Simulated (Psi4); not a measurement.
# CH3I (methyl iodide): BLYP/def2-SVPD (core potential)

Aim: the vertical electron affinity of CH3I (methyl iodide) at BLYP/def2-SVPD (core potential), from 2 runs. 

The calculation is run with Psi4 1.11.

3 further runs of the same task are left out: 3 that didn't finish.

**Measured values to compare with.**

From NIST CCCBDB, for the gas: dipole moment 1.62 D.

How close the calculation comes is told below.

### Step 1. The system as given

CH3I: 5 atoms, total charge 0, spin state singlet. SMILES: `CI`. The coordinates come from a PBE0-D4/def2-TZVP relaxation.

Bond lengths: C1–I2 2.129 Å, C1–H3 1.086 Å, C1–H4 1.086 Å, C1–H5 1.086 Å. Angles: I2–C1–H3 107.7°, I2–C1–H4 107.7°, I2–C1–H5 107.7°, H3–C1–H4 111.2°, H3–C1–H5 111.2°, H4–C1–H5 111.2°.

### Step 2. Energy and gradient at BLYP/def2-SVPD (core potential)

File job.json:

```json
{
 "schema_name": "qcschema_input",
 "schema_version": 1,
 "molecule": {
  "schema_name": "qcschema_molecule",
  "schema_version": 2,
  "symbols": ["C", "I", "H", "H", "H"],
  "geometry": [-0.08333692, -0.30751513, 0.28946825, 0.6955326, 2.56649374, -2.41593926, 1.43742018, -1.68108146, 0.19547327, -0.16673054, 0.58093961, 2.13661884, -1.88288532, -1.15881785, -0.2056211],
  "molecular_charge": 0,
  "molecular_multiplicity": 1,
  "fix_symmetry": "c1"
 },
 "driver": "gradient",
 "model": {
  "method": "blyp",
  "basis": "def2-SVPD"
 },
 "keywords": {
  "puream": true,
  "e_convergence": 1e-09,
  "d_convergence": 1e-08,
  "scf_type": "pk",
  "dft_radial_points": 99,
  "dft_spherical_points": 590,
  "scf_properties": ["LOWDIN_CHARGES", "QUADRUPOLE", "DIPOLE"]
 }
}
```

On the command line:

```bash
psi4 --qcschema job.json -n 1 --memory 1600MB
```

stdout:

```text
[...]
    !!!  WARNING: ECP capability is in beta. Please check occupations closely.  !!!
[...]
  Running in c1 symmetry.
[...]
  Nuclear repulsion =   61.822912964280881
[...]
  Multiplicity = 1
[...]
  Nalpha       = 17
  Nbeta        = 17
[...]
    Number of basis functions: 79
[...]
   @RKS iter   1:  -336.91495833414928   -1.63640e+00   1.22233e-02 ADIIS/DIIS
[...]
   @RKS iter  11:  -337.49554174521285   -1.22782e-11   4.65145e-09 DIIS
[...]
    Orbital Energies [Eh]
    ---------------------
    Doubly Occupied:
       1A     -9.968630     2A     -6.605507     3A     -4.675017
       4A     -4.659224     5A     -4.659224     6A     -1.809943
       7A     -1.805182     8A     -1.805182     9A     -1.792334
      10A     -1.792334    11A     -0.683836    12A     -0.580497
      13A     -0.391651    14A     -0.391649    15A     -0.324887
      16A     -0.219982    17A     -0.219981
[...]
  @RKS Final Energy:  -337.49554174521285
   => Energetics <=
    Nuclear Repulsion Energy =             61.8229129642808815
    One-Electron Energy =                -693.6634089229319216
    Two-Electron Energy =                 322.9960834332557624
    DFT Exchange-Correlation Energy =     -28.6511292198175944
    Empirical Dispersion Energy =           0.0000000000000000
    VV10 Nonlocal Energy =                  0.0000000000000000
    Total Energy =                       -337.4955417452128472
[...]
 Multipole Moments:
 ------------------------------------------------------------------------------------
     Multipole            Electronic (a.u.)      Nuclear  (a.u.)        Total (a.u.)
 ------------------------------------------------------------------------------------
 L = 1.  Multiply by 2.5417464519 to convert [e a0] to [Debye]
 Dipole X            :          4.3587747           -4.4814188           -0.1226441
 Dipole Y            :         16.0837432          -16.5362928           -0.4525495
 Dipole Z            :        -15.1402402           15.5662439            0.4260037
 Magnitude           :                                                    0.6334996
 L = 2.  Multiply by 1.3450342976 to convert [e a0^2] to [Debye ang]
 Quadrupole XX       :        -36.5879820           10.5742124          -26.0137696
 Quadrupole XY       :        -17.3280159           17.8785650            0.5505491
[...]
  -Total Gradient:
     Atom            X                  Y                   Z
    ------   -----------------  -----------------  -----------------
       1        0.001148997122     0.004239435346    -0.003998700971
       2       -0.003740120880    -0.013800350546     0.012991104528
       3       -0.006925296092     0.007591415378    -0.000564056464
       4        0.000686276269    -0.003140449018    -0.009771725715
       5        0.008831242445     0.005114043493     0.001339613514
[...]
```

The result, in JSON:

```text
{
 "driver": "gradient",
 "model": {
  "method": "blyp",
  "basis": "def2-SVPD"
 },
 "success": true,
 "return_result": [0.001148997122137032, 0.004239435345860687, -0.003998700971402536, -0.003740120880010918, -0.013800350545630446, 0.012991104527834849, -0.006925296091844779, 0.007591415378445265, -0.0005640564644356985, 0.0006862762687592991, -0.003140449018026875, -0.009771725715350899, 0.008831242444813592, 0.00511404349346084, 0.001339613513909238],
 "properties": {
  "calcinfo_nbasis": 79,
  "calcinfo_nmo": 79,
  "calcinfo_nalpha": 17,
  "calcinfo_nbeta": 17,
  "calcinfo_natom": 5,
  "nuclear_repulsion_energy": 61.82291296428088,
  "return_energy": -337.49554174521285,
  "return_gradient": [0.001148997122137032, 0.004239435345860687, -0.003998700971402536, -0.003740120880010918, -0.013800350545630446, 0.012991104527834849, -0.006925296091844779, 0.007591415378445265, -0.0005640564644356985, 0.0006862762687592991, -0.003140449018026875, -0.009771725715350899, 0.008831242444813592, 0.00511404349346084, 0.001339613513909238],
  "scf_one_electron_energy": -693.6634089229319,
  "scf_two_electron_energy": 322.99608343325576,
  "scf_xc_energy": -28.651129219817594,
  "scf_dipole_moment": [-0.12264409986853231, -0.45254952685279193, 0.4260036932528486],
  "scf_total_energy": -337.49554174521285,
  "scf_total_gradient": [0.001148997122137032, 0.004239435345860687, -0.003998700971402536, -0.003740120880010918, -0.013800350545630446, 0.012991104527834849, -0.006925296091844779, 0.007591415378445265, -0.0005640564644356985, 0.0006862762687592991, -0.003140449018026875, -0.009771725715350899, 0.008831242444813592, 0.00511404349346084, 0.001339613513909238],
  "scf_iterations": 11
 }
}
```

It took 13 s on 1 thread of Intel Xeon Platinum 8488C (Sapphire Rapids), shared host; peak memory 0.9 GiB.

### Step 3. The doublet anion: the energy at UBLYP/def2-SVPD (core potential)

File input.in:

```
memory 1.6 GB

molecule {
  -1 2
  C
  I 1 R2
  H 1 R3 2 A3
  H 1 R4 3 A4 2 D4
  H 1 R5 3 A5 4 D5

  R2 = 2.128963
  R3 = 1.085552
  A3 = 107.69756
  R4 = 1.085558
  A4 = 111.18526
  D4 = -117.76762
  R5 = 1.085549
  A5 = 111.18578
  D5 = -124.46407
  symmetry c1
  no_reorient
  no_com
}

set globals {
  reference uks
  puream true
  e_convergence 1e-09
  d_convergence 1e-08
  scf_type pk
  dft_radial_points 99
  dft_spherical_points 590
  maxiter 100
}

e_tot, wfn = energy('blyp/def2-SVPD', return_wfn=True)
oeprop(wfn, 'LOWDIN_CHARGES', 'MAYER_INDICES', 'WIBERG_LOWDIN_INDICES')
print_variables()
```

On the command line:

```bash
psi4 -n 1 input.in input.out
```

input.out:

```text
[...]
    !!!  WARNING: ECP capability is in beta. Please check occupations closely.  !!!
[...]
  Running in c1 symmetry.
[...]
  Nuclear repulsion =   61.822915282791776
[...]
  Multiplicity = 2
[...]
  Nalpha       = 18
  Nbeta        = 17
[...]
    Number of basis functions: 79
[...]
   @UKS iter   1:  -336.51346465335928   -1.19898e+00   1.51488e-02 DIIS/ADIIS
[...]
   @UKS iter  15:  -337.47288104555088   -9.09495e-13   1.15546e-09 DIIS
[...]
   @S^2 Observed:                7.506890888E-01
[...]
    Orbital Energies [Eh]
    ---------------------
    Alpha Occupied:
       1A     -9.764570     2A     -6.417981     3A     -4.485032
       4A     -4.472965     5A     -4.472965     6A     -1.620430
       7A     -1.616758     8A     -1.616758     9A     -1.606990
      10A     -1.606990    11A     -0.498513    12A     -0.397806
      13A     -0.210719    14A     -0.210717    15A     -0.139622
      16A     -0.043524    17A     -0.043524    18A      0.093856
    Alpha Virtual:
      19A      0.138339    20A      0.150710    21A      0.150711
      22A      0.155549    23A      0.203014    24A      0.221347
      25A      0.221352    26A      0.243637    27A      0.243652
[...]
  @UKS Final Energy:  -337.47288104555088
   => Energetics <=
    Nuclear Repulsion Energy =             61.8229152827917758
    One-Electron Energy =                -699.9598754571024983
    Two-Electron Energy =                 329.4761372949817542
    DFT Exchange-Correlation Energy =     -28.8120581662218846
    Empirical Dispersion Energy =           0.0000000000000000
    VV10 Nonlocal Energy =                  0.0000000000000000
    Total Energy =                       -337.4728810455508778
[...]
 Multipole Moments:
 ------------------------------------------------------------------------------------
     Multipole            Electronic (a.u.)      Nuclear  (a.u.)        Total (a.u.)
 ------------------------------------------------------------------------------------
 L = 1.  Multiply by 2.5417464519 to convert [e a0] to [Debye]
 Dipole X            :         -0.0000291            0.0000233           -0.0000058
 Dipole Y            :          0.0000256           -0.0000163            0.0000093
 Dipole Z            :         22.5369579          -23.1482175           -0.6112597
 Magnitude           :                                                    0.6112597
[...]
```

Wall time 17 s (1 thread of Intel Xeon Platinum 8488C (Sapphire Rapids), shared host); peak memory 0.9 GiB.

### Step 4. What came out

Level: BLYP/def2-SVPD (core potential).

```
                                         quantity          value
                       singlet CH3I: total energy  -337.49554 Eh
                      singlet CH3I: dipole moment         1.61 D
                        singlet CH3I: HOMO energy       -5.99 eV
                        singlet CH3I: LUMO energy       -1.69 eV
                      singlet CH3I: HOMO–LUMO gap        4.29 eV
           singlet CH3I: largest force on an atom     0.993 eV/Å
                      doublet anion: total energy  -337.47288 Eh
doublet anion: HOMO energy (highest over α and β)        2.55 eV
 doublet anion: LUMO energy (lowest over α and β)        2.99 eV
                              doublet anion: ⟨S²⟩          0.751
vertical electron affinity (to the doublet anion)      -0.617 eV
```

In words: The anion lies 0.62 eV (59.5 kJ/mol) above the neutral: the electron isn't bound at this level, and such a value depends on the basis. The largest force (singlet CH3I) is 0.99 eV/Å: the shape isn't a stationary point for this species at this level. At BLYP/def2-SVPD: Experiment gives 1.62 D for the dipole moment (NIST CCCBDB), so the computed value is within 0.01 D. The HOMO (doublet anion) lies at positive energy, 2.55 eV, as semi-local functionals often give for anions; only total energies tell whether the electron is bound.
